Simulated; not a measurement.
# CH₅BOSSi: single points with varied inputs, part 2 of 2

Gaussian basis; the settings change from run to run.

**7. B2GP-PLYP/def2-TZVP**

This run has charge +1, multiplicity 2, atoms shaken by 0.15 Å.

Contents of in.yaml:

```yaml
crystal:
  periodic: [false, false, false]
  atoms:
    - {symbol: B, position_ang: [-1.300742, -0.110738, -0.435124]}
    - {symbol: Si, position_ang: [-0.096198, -0.535512, 0.699979]}
    - {symbol: O, position_ang: [1.154045, -1.976441, 0.573338]}
    - {symbol: C, position_ang: [0.986565, 1.351611, 0.070031]}
    - {symbol: S, position_ang: [0.167184, 0.477601, -1.298492]}
    - {symbol: H, position_ang: [-2.148240, 0.427196, -0.018670]}
    - {symbol: H, position_ang: [-2.020049, -0.951377, -1.329535]}
    - {symbol: H, position_ang: [1.010339, -2.675371, 0.469138]}
    - {symbol: H, position_ang: [0.822148, 1.947471, 0.409385]}
    - {symbol: H, position_ang: [2.074271, 0.891989, -0.100963]}
basis:
  gaussian: {orbitals: def2-TZVP}
total_charge: 1
magnetization: {spin_polarized: true, initial_magnetization: 1}
hamiltonian: {xc: {name: B2GP-PLYP}}
output: {forces: true}
```

Command:

```console
$ dft run in.yaml --threads 4 --pin off --events-out ev --progress --plain --max-ram 10444MiB
```

The program printed, cut to the lines that bear on the results:

```text
Functional definition: B2GP-PLYP
  name "B2GP-PLYP"
  cite "Karton, Tarnopolsky, Lamère, Schatz & Martin, J. Phys. Chem. A 112, 12868 (2008) doi:10.1021/jp801805p"
  cite "Becke, Phys. Rev. A 38, 3098 (1988) doi:10.1103/PhysRevA.38.3098"
  cite "Lee, Yang & Parr, Phys. Rev. B 37, 785 (1988) doi:10.1103/PhysRevB.37.785"
[...]
1285 factors; integrals over basis functions are off by at most 9.8e-4 eV
[...]
mean field -22513.85407599 eV, -827.3688768541 hartree, gradient 7.5e-6 eV, S^2 0.818770; 7 other end points of the search recorded, 0 dependent functions left out
13 core orbitals not correlated: weight in the atoms' cores, before any rotation towards them, 1.000 or more for the frozen orbitals, at most 0.000 for the correlated occupied ones
reference -22513.85420220 eV, -827.3688814922 hartree; 14, 13 occupied and 170, 171 virtual orbitals, 1285 factors
[...]
Atom 0 at    -1.300742    -0.110738    -0.435124 Å, force    -4.710171    -2.750531    -6.773311 eV/Å
Atom 1 at    -0.096198    -0.535512     0.699979 Å, force     8.224421    -4.176383     3.121306 eV/Å
Atom 2 at     1.154045    -1.976441     0.573338 Å, force     3.925977    34.449544     4.967451 eV/Å
Atom 3 at     0.986565     1.351611     0.070031 Å, force    13.426369   -44.426981   -23.520192 eV/Å
Atom 4 at     0.167184     0.477601    -1.298492 Å, force     0.791313     2.313495     0.465608 eV/Å
Atom 5 at    -2.148240     0.427196    -0.018670 Å, force    -2.692406     2.236133     1.306755 eV/Å
Atom 6 at    -2.020049    -0.951377    -1.329535 Å, force     1.534055     1.390305     1.853002 eV/Å
Atom 7 at     1.010339    -2.675371     0.469138 Å, force    -6.977210   -30.252339    -4.305044 eV/Å
Atom 8 at     0.822148     1.947471     0.409385 Å, force   -11.408382    38.952239    21.910324 eV/Å
Atom 9 at     2.074271     0.891989    -0.100963 Å, force    -2.113965     2.264518     0.974100 eV/Å
Dipole moment:    -0.245843     0.189705     0.179197 e Å
```

Run time: 89 s. Hardware: 4 threads, shared host; peak memory 1 GiB.

Largest force 52.031 eV/Å, ⟨S²⟩ 0.819.

**8. SPW92/pcseg-2**

This run has multiplicity 3, restricted open-shell orbitals, density fitting with def2-universal-jkfit.

Contents of in.yaml:

```yaml
crystal:
  periodic: [false, false, false]
  atoms:
    - {symbol: B, position_ang: [-1.511370, -0.026539, -0.453140]}
    - {symbol: Si, position_ang: [0.120739, -0.472718, 0.567437]}
    - {symbol: O, position_ang: [1.106014, -1.756019, 0.794727]}
    - {symbol: C, position_ang: [1.003969, 1.105949, 0.182211]}
    - {symbol: S, position_ang: [0.135341, 0.639151, -1.379126]}
    - {symbol: H, position_ang: [-2.177852, 0.853967, 0.011071]}
    - {symbol: H, position_ang: [-2.025235, -0.898112, -1.093781]}
    - {symbol: H, position_ang: [0.715844, -2.629485, 0.712147]}
    - {symbol: H, position_ang: [0.632527, 2.032861, 0.611868]}
    - {symbol: H, position_ang: [2.083123, 1.099645, 0.049485]}
basis:
  gaussian: {orbitals: pcseg-2, fitting: {mean_field: def2-universal-jkfit}}
magnetization: {spin_polarized: false, initial_magnetization: 2}
hamiltonian: {xc: {name: SPW92}}
output: {forces: true}
```

Same command.

The program printed, cut to the lines that bear on the results:

```text
Functional definition: SPW92
  name "SPW92"
  cite "Dirac, Proc. Camb. Phil. Soc. 26, 376 (1930) doi:10.1017/S0305004100016108"
  cite "Slater, Phys. Rev. 81, 385 (1951) doi:10.1103/PhysRev.81.385"
  cite "Perdew & Wang, Phys. Rev. B 45, 13244 (1992) doi:10.1103/PhysRevB.45.13244"
[...]
573 factors; integrals over basis functions are off by at most 1.0e0 eV
[...]
mean field -22453.37126189 eV, -825.1461744327 hartree, gradient 3.8e-5 eV, S^2 2.000000; 8 other end points of the search recorded, 0 dependent functions left out
[...]
reference -22453.37131321 eV, -825.1461763187 hartree; 28, 26 occupied and 200, 202 virtual orbitals, 573 factors
Total energy: -22453.37131321 eV, -825.1461763187 hartree
Atom 0 at    -1.511370    -0.026539    -0.453140 Å, force     0.929659    -0.149898    -2.625479 eV/Å
Atom 1 at     0.120739    -0.472718     0.567437 Å, force    -0.402453     0.363202     4.728697 eV/Å
Atom 2 at     1.106014    -1.756019     0.794727 Å, force     0.580374     0.110279    -0.974534 eV/Å
Atom 3 at     1.003969     1.105949     0.182211 Å, force     0.015701    -0.582700    -1.088630 eV/Å
Atom 4 at     0.135341     0.639151    -1.379126 Å, force    -0.975311     0.414797    -0.625221 eV/Å
Atom 5 at    -2.177852     0.853967     0.011071 Å, force     0.101767     0.136989     0.774349 eV/Å
Atom 6 at    -2.025235    -0.898112    -1.093781 Å, force    -0.116036     0.073528    -0.261532 eV/Å
Atom 7 at     0.715844    -2.629485     0.712147 Å, force    -0.205504    -0.646157    -0.049289 eV/Å
Atom 8 at     0.632527     2.032861     0.611868 Å, force    -0.211693     0.264431     0.220050 eV/Å
Atom 9 at     2.083123     1.099645     0.049485 Å, force     0.283495     0.015530    -0.098411 eV/Å
Dipole moment:     0.187903     0.012272    -0.197243 e Å
```

Wall time 23 s (4 threads, shared host).

Largest force 4.760 eV/Å, dipole 1.31 D.

**9. B97/def2-SVPD**

This run has charge +1, multiplicity 2, restricted open-shell orbitals, a grid of angular degree 11, relativity set to scalar.

in.yaml, as its differences from that of step 8:

```diff
@@ -14,5 +14,5 @@
 basis:
-  gaussian: {orbitals: pcseg-2, fitting: {mean_field: def2-universal-jkfit}}
-magnetization: {spin_polarized: false, initial_magnetization: 2}
-hamiltonian: {xc: {name: SPW92}}
-output: {forces: true}
+  gaussian: {orbitals: def2-SVPD, final_grid: {core_spheres: 5, valence_spheres: 4, degree: 11}}
+total_charge: 1
+magnetization: {spin_polarized: false, initial_magnetization: 1}
+hamiltonian: {xc: {name: B97}, pseudopotentials: {relativity: scalar}}
```

Same command.

The program printed, cut to the lines that bear on the results:

```text
Functional definition: B97
  name "B97"
  cite "Becke, J. Chem. Phys. 107, 8554 (1997) doi:10.1063/1.475007"
[...]
      + integral(e_c_pw_opposite_spin*poly(b97_u_opposite, cos0, cos1, cos2))
1345 factors; their error is unknown
[...]
mean field -22577.37079157 eV, -829.7030730986 hartree, gradient 3.2e-5 eV, S^2 0.750000; 3 other end points of the search recorded, 0 dependent functions left out
reference -22577.37082576 eV, -829.7030743552 hartree; 27, 26 occupied and 127, 128 virtual orbitals, 1345 factors
Total energy: -22577.37082576 eV, -829.7030743552 hartree
Relativity: scalar
```

Run time: 14 s. Hardware: 4 threads, shared host.

**10. CAM-B3LYP/def2-TZVP**

This run has multiplicity 3, coordinates scaled by 0.96, a grid of angular degree 23.

Contents of in.yaml:

```yaml
crystal:
  periodic: [false, false, false]
  atoms:
    - {symbol: B, position_ang: [-1.450916, -0.025478, -0.435014]}
    - {symbol: Si, position_ang: [0.115910, -0.453809, 0.544740]}
    - {symbol: O, position_ang: [1.061773, -1.685778, 0.762938]}
    - {symbol: C, position_ang: [0.963810, 1.061711, 0.174922]}
    - {symbol: S, position_ang: [0.129927, 0.613585, -1.323961]}
    - {symbol: H, position_ang: [-2.090738, 0.819809, 0.010628]}
    - {symbol: H, position_ang: [-1.944226, -0.862188, -1.050030]}
    - {symbol: H, position_ang: [0.687210, -2.524306, 0.683661]}
    - {symbol: H, position_ang: [0.607226, 1.951547, 0.587394]}
    - {symbol: H, position_ang: [1.999798, 1.055659, 0.047505]}
basis:
  gaussian: {orbitals: def2-TZVP, final_grid: {core_spheres: 8, valence_spheres: 7, degree: 23}}
magnetization: {spin_polarized: true, initial_magnetization: 2}
hamiltonian: {xc: {name: CAM-B3LYP}}
output: {forces: true}
```

Same command.

The program printed, cut to the lines that bear on the results:

```text
Functional definition: CAM-B3LYP
  name "CAM-B3LYP"
  cite "Yanai, Tew & Handy, Chem. Phys. Lett. 393, 51 (2004) doi:10.1016/j.cplett.2004.06.011"
  cite "Iikura, Tsuneda, Yanai & Hirao, J. Chem. Phys. 115, 3540 (2001) doi:10.1063/1.1383587"
  cite "Becke, Phys. Rev. A 38, 3098 (1988) doi:10.1103/PhysRevA.38.3098"
  cite "Lee, Yang & Parr, Phys. Rev. B 37, 785 (1988) doi:10.1103/PhysRevB.37.785"
  cite "Vosko, Wilk & Nusair, Can. J. Phys. 58, 1200 (1980) doi:10.1139/p80-159"
[...]
  # Exact exchange under (alpha + beta erf(omega r))/r, Becke's under what is left of 1/r.
[...]
1252 factors; their error is unknown
333 factors; integrals over basis functions are off by at most 1.3e-5 eV
[...]
mean field -22551.85507577 eV, -828.7653878382 hartree, gradient 5.0e-5 eV, S^2 2.009751; 4 other end points of the search recorded, 0 dependent functions left out
[...]
Atom 0 at    -1.450916    -0.025478    -0.435014 Å, force    -0.231016     0.086718    -3.281245 eV/Å
Atom 1 at     0.115910    -0.453809     0.544740 Å, force    -1.092609     0.365967     6.753587 eV/Å
Atom 2 at     1.061773    -1.685778     0.762938 Å, force     2.407593    -0.447763    -0.722911 eV/Å
Atom 3 at     0.963810     1.061711     0.174922 Å, force     0.521916     0.213723    -0.730853 eV/Å
Atom 4 at     0.129927     0.613585    -1.323961 Å, force    -0.888939     0.711856    -3.079406 eV/Å
Atom 5 at    -2.090738     0.819809     0.010628 Å, force    -0.409407     0.659862     1.268247 eV/Å
Atom 6 at    -1.944226    -0.862188    -1.050030 Å, force    -0.613656    -0.645830    -0.718697 eV/Å
Atom 7 at     0.687210    -2.524306     0.683661 Å, force    -0.682239    -2.349176    -0.099583 eV/Å
Atom 8 at     0.607226     1.951547     0.587394 Å, force    -0.579691     1.377967     0.755804 eV/Å
Atom 9 at     1.999798     1.055659     0.047505 Å, force     1.568046     0.026675    -0.144943 eV/Å
Dipole moment:     0.203276    -0.026374    -0.221218 e Å
```

Wall time 27 s (4 threads, shared host); peak memory 0.75 GiB.

Largest force 6.851 eV/Å, dipole 1.45 D, ⟨S²⟩ 2.010.

**11. All runs side by side**

```tsv
level	charge	multiplicity	geometry	functions	energy (eV)	time
rPW86-PBE/ANO-RCC-VTZP	0	1	relaxed, point charge	228	-22634.560	62 s
rPW86-PBE/def2-TZVP	0	1	relaxed	197	-22627.096	9 s
RPBE/def2-SVPD	0	1	relaxed	154	-22545.622	6.5 s
HSE06/ANO-RCC-VTZP	0	1	relaxed	228	-22594.502	30 s
r2SCANh/aug-cc-pVTZ	0	3	relaxed	353	-22550.644	74 s
B2GP-PLYP/def2-TZVP	1	2	shaken	197	-22522.912	89 s
SPW92/pcseg-2	0	3	relaxed	228	-22453.371	23 s
B97/def2-SVPD	1	2	relaxed	154	-22577.371	14 s
CAM-B3LYP/def2-TZVP	0	3	scaled	197	-22551.855	27 s
```

**12. Outcome**

What follows sums up all 2 parts.

| quantity | value |
| --- | --- |
| runs | 9 |
| quickest | RPBE/def2-SVPD, 6.5 s |
| slowest | B2GP-PLYP/def2-TZVP, 89 s |
| spread of total energies, same state and geometry | 81.5 eV |
| dipole, same state and geometry | 2.26 to 2.26 D |

In words: Run time spans a factor of 14, from RPBE/def2-SVPD to B2GP-PLYP/def2-TZVP. The jobs differ in tasks and options as well as level. Some of these runs are scalar-relativistic and others not, which shifts the totals of all-electron atoms past neon by eV; core potentials, where a basis has them, take the core out of the total altogether. At the PBE0-D4/def2-TZVP geometry and in the same state, runs without warnings or point charges leave forces up to 1.49 eV/Å (RPBE/def2-SVPD).
